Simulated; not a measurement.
# CH3FO3W: a spread of methods and bases

How do the results and run time of CH3FO3W respond when the settings are drawn wide?

Computed with an electronic-structure code, Gaussian basis. Level: the settings change from run to run.

**1. The molecule**

The geometry comes from an earlier relaxation with PBE0-D4 in a triple-zeta def2 set; it is a stationary point, not always the lowest conformer. W takes a core potential in def2 sets; no spin-orbit term is included.

9 atoms, charge 0, spin multiplicity 1.

Atoms are counted from 1 here; the program's logs count them from 0.

Bond lengths: C1–O2 1.410 Å, C1–H7 1.091 Å, C1–H8 1.092 Å, C1–H9 1.092 Å, O2–W3 1.846 Å, W3–O4 1.703 Å, W3–O5 1.701 Å, W3–F6 1.862 Å. Angles: O2–C1–H7 108.3°, O2–C1–H8 109.4°, O2–C1–H9 110.5°, H7–C1–H8 109.3°, H7–C1–H9 109.6°, H8–C1–H9 109.7°, C1–O2–W3 142.7°, O2–W3–O4 109.2°, O2–W3–O5 108.7°, O2–W3–F6 111.2°, O4–W3–O5 107.3°, O4–W3–F6 110.2°, O5–W3–F6 110.3°.

As a file:

```
C     0.1125   -1.3166    0.8949
O    -0.4520   -0.1251    0.3956
W    -0.1682    1.2415   -0.8121
O    -1.0411    0.9181   -2.2382
O     1.4820    1.2698   -1.2243
F    -0.6842    2.8838   -0.1025
H    -0.1710   -1.4164    1.9438
H    -0.2791   -2.1663    0.3321
H     1.2012   -1.2889    0.8106
```

**2. wB97/x2c-TZVPPall**

File in.yaml:

```yaml
crystal:
  periodic: [false, false, false]
  atoms:
    - {symbol: C, position_ang: [0.112470, -1.316589, 0.894926]}
    - {symbol: O, position_ang: [-0.452026, -0.125103, 0.395648]}
    - {symbol: W, position_ang: [-0.168220, 1.241476, -0.812141]}
    - {symbol: O, position_ang: [-1.041093, 0.918134, -2.238160]}
    - {symbol: O, position_ang: [1.482008, 1.269798, -1.224283]}
    - {symbol: F, position_ang: [-0.684197, 2.883837, -0.102480]}
    - {symbol: H, position_ang: [-0.171039, -1.416443, 1.943811]}
    - {symbol: H, position_ang: [-0.279144, -2.166252, 0.332095]}
    - {symbol: H, position_ang: [1.201240, -1.288858, 0.810583]}
basis:
  gaussian: {orbitals: x2c-TZVPPall}
hamiltonian: {xc: {name: wB97}}
output: {forces: true}
```

Started as:

```bash
$ dft run in.yaml --threads 4 --pin off --events-out ev --progress --plain --max-ram 10444MiB
```

Standard output, cut to the lines that bear on the results:

```text
Functional definition: wB97
  name "wB97"
  cite "Chai & Head-Gordon, J. Chem. Phys. 128, 084106 (2008) doi:10.1063/1.2834918"
  cite "Becke, J. Chem. Phys. 107, 8554 (1997) doi:10.1063/1.475007"
[...]
  # The coefficients of nought are those of the uniform gas.
[...]
      + integral(e_c_pw_opposite_spin*poly(b97_u_opposite, 1, cos1, cos2, cos3, cos4))
1757 factors; their error is unknown
387 factors; integrals over basis functions are off by at most 5.5e-4 eV
[...]
mean field -449357.29020691 eV, -16513.5758297931 hartree, gradient 8.1e-5 eV, S^2 0.000000; 0 other end points of the search recorded, 0 dependent functions left out
[...]
reference -449357.29018853 eV, -16513.5758291177 hartree; 58, 58 occupied and 236, 236 virtual orbitals, 1757 factors
Total energy: -449357.29018853 eV, -16513.5758291177 hartree
Relativity: scalar
Atom 0 at     0.112470    -1.316589     0.894926 Å, force     0.107572    -0.322788     0.179544 eV/Å
Atom 1 at    -0.452026    -0.125103     0.395648 Å, force    -0.111410     0.453927    -0.237394 eV/Å
Atom 2 at    -0.168220     1.241476    -0.812141 Å, force     0.286389    -0.267410    -0.675773 eV/Å
Atom 3 at    -1.041093     0.918134    -2.238160 Å, force     0.255045     0.147215     0.543191 eV/Å
Atom 4 at     1.482008     1.269798    -1.224283 Å, force    -0.564859     0.021749     0.207791 eV/Å
Atom 5 at    -0.684197     2.883837    -0.102480 Å, force     0.010432    -0.066152     0.007900 eV/Å
Atom 6 at    -0.171039    -1.416443     1.943811 Å, force     0.011095    -0.004996    -0.014758 eV/Å
Atom 7 at    -0.279144    -2.166252     0.332095 Å, force     0.006090     0.019165     0.003762 eV/Å
Atom 8 at     1.201240    -1.288858     0.810583 Å, force    -0.000355     0.019290    -0.014262 eV/Å
Dipole moment:    -0.020489    -0.511290     0.690366 e Å
```

Run time: 16 s. Hardware: 4 threads of Arm Neoverse V2, shared host; peak memory 0.87 GiB.

Largest force 0.781 eV/Å, dipole 4.13 D.

**3. B97/def2-mTZVP**


File in.yaml:

```yaml
crystal:
  periodic: [false, false, false]
  atoms:
    - {symbol: C, position_ang: [0.062111, -1.553909, 0.881702]}
    - {symbol: O, position_ang: [-0.532347, -0.181317, 0.465108]}
    - {symbol: W, position_ang: [-0.083534, 1.411638, -0.893672]}
    - {symbol: O, position_ang: [-1.142939, 0.983558, -2.199626]}
    - {symbol: O, position_ang: [1.551392, 1.060683, -1.039961]}
    - {symbol: F, position_ang: [-0.679845, 2.713092, -0.109274]}
    - {symbol: H, position_ang: [-0.114757, -1.492433, 1.955940]}
    - {symbol: H, position_ang: [-0.069945, -2.167664, 0.389287]}
    - {symbol: H, position_ang: [1.186394, -1.283025, 0.730015]}
basis:
  gaussian: {orbitals: def2-mTZVP}
hamiltonian: {xc: {name: B97}}
output: {forces: true}
```

Same command.

Standard output, cut to the lines that bear on the results:

```text
Functional definition: B97
  name "B97"
  cite "Becke, J. Chem. Phys. 107, 8554 (1997) doi:10.1063/1.475007"
[...]
      + integral(e_c_pw_opposite_spin*poly(b97_u_opposite, cos0, cos1, cos2))
1295 factors; their error is unknown
[...]
mean field -11768.76634811 eV, -432.4941861366 hartree, gradient 1.4e-5 eV, S^2 0.000000; 0 other end points of the search recorded, 0 dependent functions left out
[...]
reference -11768.76637699 eV, -432.4941871980 hartree; 28, 28 occupied and 127, 127 virtual orbitals, 1295 factors
Total energy: -11768.76637699 eV, -432.4941871980 hartree
Atom 0 at     0.062111    -1.553909     0.881702 Å, force     7.647002    23.483316    14.046215 eV/Å
Atom 1 at    -0.532347    -0.181317     0.465108 Å, force    -0.007271     1.035784    -1.670604 eV/Å
Atom 2 at    -0.083534     1.411638    -0.893672 Å, force    -0.417147   -15.961475    -2.332783 eV/Å
Atom 3 at    -1.142939     0.983558    -2.199626 Å, force     0.996681     0.551340    -0.573879 eV/Å
Atom 4 at     1.551392     1.060683    -1.039961 Å, force     3.274718     0.453673    -1.257603 eV/Å
Atom 5 at    -0.679845     2.713092    -0.109274 Å, force    -4.204385    11.363558     6.368881 eV/Å
Atom 6 at    -0.114757    -1.492433     1.955940 Å, force    -0.330878    -0.984853    -0.295727 eV/Å
Atom 7 at    -0.069945    -2.167664     0.389287 Å, force    -5.548207   -18.994313   -14.898883 eV/Å
Atom 8 at     1.186394    -1.283025     0.730015 Å, force    -1.410514    -0.947030     0.614384 eV/Å
Dipole moment:     0.122739     0.104705     0.420717 e Å
```

Wall time 5 s (4 threads of Arm Neoverse V2, shared host).

Largest force 28.412 eV/Å, dipole 2.16 D.

**4. HF/def2-TZVPD**

Options: high accuracy.

File in.yaml:

```yaml
crystal:
  periodic: [false, false, false]
  atoms:
    - {symbol: C, position_ang: [0.112470, -1.316589, 0.894926]}
    - {symbol: O, position_ang: [-0.452026, -0.125103, 0.395648]}
    - {symbol: W, position_ang: [-0.168220, 1.241476, -0.812141]}
    - {symbol: O, position_ang: [-1.041093, 0.918134, -2.238160]}
    - {symbol: O, position_ang: [1.482008, 1.269798, -1.224283]}
    - {symbol: F, position_ang: [-0.684197, 2.883837, -0.102480]}
    - {symbol: H, position_ang: [-0.171039, -1.416443, 1.943811]}
    - {symbol: H, position_ang: [-0.279144, -2.166252, 0.332095]}
    - {symbol: H, position_ang: [1.201240, -1.288858, 0.810583]}
basis:
  gaussian: {orbitals: def2-TZVPD}
hamiltonian: {xc: {name: HF}}
accuracy: high
output: {forces: true}
```

Launched as before.

Standard output, cut to the lines that bear on the results:

```text
Functional definition: HF
  name "HF"
  cite "Fock, Z. Phys. 61, 126 (1930) doi:10.1007/BF01340294"
  parent pbe
[...]
4351 factors; integrals over basis functions are off by at most 2.7e-8 eV
[...]
mean field -11710.32737519 eV, -430.3465934931 hartree, gradient 4.8e-8 eV, S^2 0.000000; 0 other end points of the search recorded, 0 dependent functions left out
[...]
reference -11710.32737519 eV, -430.3465934931 hartree; 28, 28 occupied and 239, 239 virtual orbitals, 4351 factors
Total energy: -11710.32737519 eV, -430.3465934931 hartree
Atom 0 at     0.112470    -1.316589     0.894926 Å, force     0.073853    -0.337778     0.209770 eV/Å
Atom 1 at    -0.452026    -0.125103     0.395648 Å, force     0.161895     0.379030    -0.270093 eV/Å
Atom 2 at    -0.168220     1.241476    -0.812141 Å, force     0.740556    -0.408736    -1.932365 eV/Å
Atom 3 at    -1.041093     0.918134    -2.238160 Å, force     0.820821     0.403402     1.654296 eV/Å
Atom 4 at     1.482008     1.269798    -1.224283 Å, force    -1.751582     0.030748     0.612468 eV/Å
Atom 5 at    -0.684197     2.883837    -0.102480 Å, force     0.109218    -0.448439    -0.097333 eV/Å
Atom 6 at    -0.171039    -1.416443     1.943811 Å, force     0.099458     0.043399    -0.368988 eV/Å
Atom 7 at    -0.279144    -2.166252     0.332095 Å, force     0.130751     0.319180     0.180540 eV/Å
Atom 8 at     1.201240    -1.288858     0.810583 Å, force    -0.384970     0.019194     0.011705 eV/Å
Dipole moment:    -0.039541    -0.516642     0.750911 e Å
```

Wall time 18 s (4 threads of Arm Neoverse V2, shared host); peak memory 2 GiB.

Largest force 2.109 eV/Å, dipole 4.38 D.

**5. RPA/def2-mTZVP**

in.yaml: that of step 4 with these lines changed.

```diff
@@ -13,5 +13,4 @@
 basis:
-  gaussian: {orbitals: def2-TZVPD}
+  gaussian: {orbitals: def2-mTZVP}
 hamiltonian: {xc: {name: HF}}
-accuracy: high
-output: {forces: true}
+correlation: {method: rpa}
```

The command is unchanged.

Standard output:

```text
Functional definition: HF
  name "HF"
  cite "Fock, Z. Phys. 61, 126 (1930) doi:10.1007/BF01340294"
  parent pbe
  exchange = exact_x
  correlation = 0
1472 factors; integrals over basis functions are off by at most 1.1e-3 eV
mean field evaluation 1: about -11695.2915 eV, gradient 8.5e1 eV
mean field evaluation 2: about -11695.3998 eV, gradient 8.5e1 eV
mean field evaluation 4: about -11708.0322 eV, gradient 1.1e1 eV
mean field evaluation 8: about -11708.2512 eV, gradient 9.1e-1 eV
mean field evaluation 16: about -11708.2540 eV, gradient 9.3e-7 eV
mean field -11708.25398671 eV, -430.2703978721 hartree, gradient 9.3e-7 eV, S^2 0.000000; 0 other end points of the search recorded, 0 dependent functions left out
5 core orbitals not correlated: weight in the atoms' cores, before any rotation towards them, 1.000 or more for the frozen orbitals, at most 0.000 for the correlated occupied ones
reference -11708.25398671 eV, -430.2703978721 hartree; 23, 23 occupied and 127, 127 virtual orbitals, 1472 factors
Total energy: -11744.73043488 eV, -431.6108826175 hartree
```

Wall time 2.8 s (4 threads of Arm Neoverse V2, shared host).

**6. CAM-B3LYP/x2c-TZVPPall**

Options: D4 dispersion.

in.yaml: that of step 5 with these lines changed.

```diff
@@ -13,4 +13,4 @@
 basis:
-  gaussian: {orbitals: def2-mTZVP}
-hamiltonian: {xc: {name: HF}}
-correlation: {method: rpa}
+  gaussian: {orbitals: x2c-TZVPPall}
+hamiltonian: {xc: {name: CAM-B3LYP}, dispersion: d4}
+output: {forces: true}
```

The command is unchanged.

Standard output, cut to the lines that bear on the results:

```text
Functional definition: CAM-B3LYP
  name "CAM-B3LYP"
  cite "Yanai, Tew & Handy, Chem. Phys. Lett. 393, 51 (2004) doi:10.1016/j.cplett.2004.06.011"
  cite "Iikura, Tsuneda, Yanai & Hirao, J. Chem. Phys. 115, 3540 (2001) doi:10.1063/1.1383587"
  cite "Becke, Phys. Rev. A 38, 3098 (1988) doi:10.1103/PhysRevA.38.3098"
  cite "Lee, Yang & Parr, Phys. Rev. B 37, 785 (1988) doi:10.1103/PhysRevB.37.785"
  cite "Vosko, Wilk & Nusair, Can. J. Phys. 58, 1200 (1980) doi:10.1139/p80-159"
[...]
  # Exact exchange under (alpha + beta erf(omega r))/r, Becke's under what is left of 1/r.
[...]
1915 factors; their error is unknown
322 factors; integrals over basis functions are off by at most 1.4e-4 eV
[...]
mean field -449328.14010457 eV, -16512.5045832907 hartree, gradient 1.7e-5 eV, S^2 0.000000; 0 other end points of the search recorded, 0 dependent functions left out
[...]
Total energy: -449328.31108825 eV, -16512.5108668249 hartree
Relativity: scalar
Atom 0 at     0.112470    -1.316589     0.894926 Å, force     0.087427    -0.257504     0.143851 eV/Å
Atom 1 at    -0.452026    -0.125103     0.395648 Å, force     0.013916     0.394544    -0.289742 eV/Å
Atom 2 at    -0.168220     1.241476    -0.812141 Å, force     0.081619    -0.111970    -0.236356 eV/Å
Atom 3 at    -1.041093     0.918134    -2.238160 Å, force     0.180359     0.089233     0.372508 eV/Å
Atom 4 at     1.482008     1.269798    -1.224283 Å, force    -0.389218     0.000688     0.143703 eV/Å
Atom 5 at    -0.684197     2.883837    -0.102480 Å, force     0.066419    -0.229375    -0.076948 eV/Å
Atom 6 at    -0.171039    -1.416443     1.943811 Å, force     0.030901     0.008923    -0.108525 eV/Å
Atom 7 at    -0.279144    -2.166252     0.332095 Å, force     0.037942     0.094139     0.052444 eV/Å
Atom 8 at     1.201240    -1.288858     0.810583 Å, force    -0.109365     0.011322    -0.000935 eV/Å
Dipole moment:    -0.015289    -0.527987     0.689830 e Å
```

Wall time 14 s (4 threads of Arm Neoverse V2, shared host); peak memory 1.6 GiB.

Largest force 0.490 eV/Å, dipole 4.17 D.

**7. B2GP-PLYP/def2-SVPD**

This run has multiplicity 3.

in.yaml: that of step 6 with these lines changed.

```diff
@@ -13,4 +13,5 @@
 basis:
-  gaussian: {orbitals: x2c-TZVPPall}
-hamiltonian: {xc: {name: CAM-B3LYP}, dispersion: d4}
+  gaussian: {orbitals: def2-SVPD}
+magnetization: {spin_polarized: true, initial_magnetization: 2}
+hamiltonian: {xc: {name: B2GP-PLYP}}
 output: {forces: true}
```

Same command.

Standard output, cut to the lines that bear on the results:

```text
Functional definition: B2GP-PLYP
  name "B2GP-PLYP"
  cite "Karton, Tarnopolsky, Lamère, Schatz & Martin, J. Phys. Chem. A 112, 12868 (2008) doi:10.1021/jp801805p"
  cite "Becke, Phys. Rev. A 38, 3098 (1988) doi:10.1103/PhysRevA.38.3098"
  cite "Lee, Yang & Parr, Phys. Rev. B 37, 785 (1988) doi:10.1103/PhysRevB.37.785"
[...]
1643 factors; integrals over basis functions are off by at most 1.1e-3 eV
[...]
mean field -11732.74347670 eV, -431.1703700295 hartree, gradient 1.9e-6 eV, S^2 2.072848; 8 other end points of the search recorded, 0 dependent functions left out
5 core orbitals not correlated: weight in the atoms' cores, before any rotation towards them, 1.000 or more for the frozen orbitals, at most 0.000 for the correlated occupied ones
reference -11732.74361586 eV, -431.1703751437 hartree; 24, 22 occupied and 142, 144 virtual orbitals, 1643 factors
second order -39.81925175 eV of doubles, -0.00000000 eV of singles
[...]
Total energy: -11747.07854649 eV, -431.6971741278 hartree
Atom 0 at     0.112470    -1.316589     0.894926 Å, force    -0.060372    -0.018706    -0.310534 eV/Å
Atom 1 at    -0.452026    -0.125103     0.395648 Å, force    -0.605693    -1.059849     1.525170 eV/Å
Atom 2 at    -0.168220     1.241476    -0.812141 Å, force    -1.360762     1.059177     4.013695 eV/Å
Atom 3 at    -1.041093     0.918134    -2.238160 Å, force    -3.122836    -1.491593    -4.952144 eV/Å
Atom 4 at     1.482008     1.269798    -1.224283 Å, force     5.250473     0.313126    -1.136749 eV/Å
Atom 5 at    -0.684197     2.883837    -0.102480 Å, force    -0.267755     1.494811     0.768441 eV/Å
Atom 6 at    -0.171039    -1.416443     1.943811 Å, force    -0.018006    -0.028318     0.156261 eV/Å
Atom 7 at    -0.279144    -2.166252     0.332095 Å, force    -0.008235    -0.211316    -0.052143 eV/Å
Atom 8 at     1.201240    -1.288858     0.810583 Å, force     0.193186    -0.057333    -0.011997 eV/Å
Dipole moment:     0.080958    -0.502926     0.245903 e Å
```

Wall time 61 s (4 threads of Arm Neoverse V2, shared host); peak memory 1.1 GiB.

Largest force 6.042 eV/Å, dipole 2.72 D, ⟨S²⟩ 2.073.

**8. r2SCANh/def2-SVPD**

Options: D4 dispersion.

in.yaml: that of step 7 with these lines changed.

```diff
@@ -14,4 +14,2 @@
   gaussian: {orbitals: def2-SVPD}
-magnetization: {spin_polarized: true, initial_magnetization: 2}
-hamiltonian: {xc: {name: B2GP-PLYP}}
-output: {forces: true}
+hamiltonian: {xc: {name: r2SCANh}, dispersion: d4}
```

Launched as before.

Standard output, cut to the lines that bear on the results:

```text
Functional definition: r2SCANh
  name "r2SCANh"
  cite "Bursch, Neugebauer, Ehlert & Grimme, J. Chem. Phys. 156, 134105 (2022) doi:10.1063/5.0086040"
  cite "Furness, Kaplan, Ning, Perdew & Sun, J. Phys. Chem. Lett. 11, 8208 (2020) doi:10.1021/acs.jpclett.0c02405"
  cite "Furness, Kaplan, Ning, Perdew & Sun, J. Phys. Chem. Lett. 11, 9248 (2020) doi:10.1021/acs.jpclett.0c03077"
  parent r2scan
[...]
1417 factors; their error is unknown
[...]
mean field -11762.66795717 eV, -432.2700744034 hartree, gradient 5.3e-5 eV, S^2 0.000000; 0 other end points of the search recorded, 0 dependent functions left out
reference -11762.66797255 eV, -432.2700749687 hartree; 28, 28 occupied and 143, 143 virtual orbitals, 1417 factors
Total energy: -11762.71918785 eV, -432.2719570961 hartree
```

Wall time 3.9 s (4 threads of Arm Neoverse V2, shared host).

**9. HSE06/def2-TZVP**

Options: D3(BJ) dispersion.

in.yaml: that of step 8 with these lines changed.

```diff
@@ -13,3 +13,4 @@
 basis:
-  gaussian: {orbitals: def2-SVPD}
-hamiltonian: {xc: {name: r2SCANh}, dispersion: d4}
+  gaussian: {orbitals: def2-TZVP}
+hamiltonian: {xc: {name: HSE06}, dispersion: d3bj}
+output: {forces: true}
```

Same command.

Standard output, cut to the lines that bear on the results:

```text
Functional definition: HSE06
  name "HSE06"
  cite "Heyd, Scuseria & Ernzerhof, J. Chem. Phys. 118, 8207 (2003) doi:10.1063/1.1564060"
  cite "Krukau, Vydrov, Izmaylov & Scuseria, J. Chem. Phys. 125, 224106 (2006) doi:10.1063/1.2404663"
  cite "Heyd & Scuseria, J. Chem. Phys. 120, 7274 (2004) doi:10.1063/1.1668634"
  cite "Ernzerhof & Perdew, J. Chem. Phys. 109, 3313 (1998) doi:10.1063/1.476928"
  cite "Perdew, Burke & Ernzerhof, Phys. Rev. Lett. 77, 3865 (1996) doi:10.1103/PhysRevLett.77.3865"
  parent pbe
[...]
  # The whole range is PBE's own exchange, as in plane waves. The composition of these papers is wPBEh.
[...]
1321 factors; their error is unknown
97 factors; integrals over basis functions are off by at most 3.0e-7 eV
[...]
Total energy: -11768.37097380 eV, -432.4796563987 hartree
Atom 0 at     0.112470    -1.316589     0.894926 Å, force     0.001257     0.001087    -0.002092 eV/Å
Atom 1 at    -0.452026    -0.125103     0.395648 Å, force    -0.002695    -0.003509     0.004192 eV/Å
Atom 2 at    -0.168220     1.241476    -0.812141 Å, force    -0.010761     0.007614     0.026746 eV/Å
Atom 3 at    -1.041093     0.918134    -2.238160 Å, force    -0.009635    -0.003471    -0.020774 eV/Å
Atom 4 at     1.482008     1.269798    -1.224283 Å, force     0.021262     0.001274    -0.008541 eV/Å
Atom 5 at    -0.684197     2.883837    -0.102480 Å, force     0.000293    -0.000437    -0.001450 eV/Å
Atom 6 at    -0.171039    -1.416443     1.943811 Å, force    -0.001537     0.001027     0.003435 eV/Å
Atom 7 at    -0.279144    -2.166252     0.332095 Å, force    -0.002034    -0.002834    -0.001916 eV/Å
Atom 8 at     1.201240    -1.288858     0.810583 Å, force     0.003850    -0.000752     0.000401 eV/Å
Dipole moment:    -0.013115    -0.520357     0.673697 e Å
```

It took 3.5 s on 4 threads of Arm Neoverse V2, shared host; peak memory 0.59 GiB.

Largest force 0.030 eV/Å, dipole 4.09 D.

**10. All runs side by side**

```tsv
level	charge	multiplicity	geometry	functions	energy (eV)	time
wB97/x2c-TZVPPall	0	1	relaxed	294	-449357.290	16 s
B97/def2-mTZVP	0	1	shaken	155	-11768.766	5 s
HF/def2-TZVPD	0	1	relaxed	267	-11710.327	18 s
RPA/def2-mTZVP	0	1	relaxed	155	-11744.730	2.8 s
CAM-B3LYP/x2c-TZVPPall	0	1	relaxed	294	-449328.311	14 s
B2GP-PLYP/def2-SVPD	0	3	relaxed	171	-11747.079	61 s
r2SCANh/def2-SVPD	0	1	relaxed	171	-11762.719	3.9 s
HSE06/def2-TZVP	0	1	relaxed	213	-11768.371	3.5 s
```

**11. Outcome**

| quantity | value |
| --- | --- |
| runs | 8 |
| quickest | RPA/def2-mTZVP, 2.8 s |
| slowest | B2GP-PLYP/def2-SVPD, 61 s |
| spread of total energies, same state and geometry | 437647.0 eV |
| dipole, same state and geometry | 4.09 to 4.38 D |

In words: B2GP-PLYP/def2-SVPD took 22 times as long as RPA/def2-mTZVP. The jobs differ in tasks and options as well as level. The totals spread over 437647 eV; they can't be compared across methods or bases. Some of these runs are scalar-relativistic and others not, which shifts the totals of all-electron atoms past neon by eV; core potentials, where a basis has them, take the core out of the total altogether. At the PBE0-D4/def2-TZVP geometry and in the same state, runs without warnings or point charges leave forces up to 2.11 eV/Å (HF/def2-TZVPD), against 28.4 eV/Å where the atoms were moved. At that geometry and state the dipole changes by 7 % between the lowest and highest value.
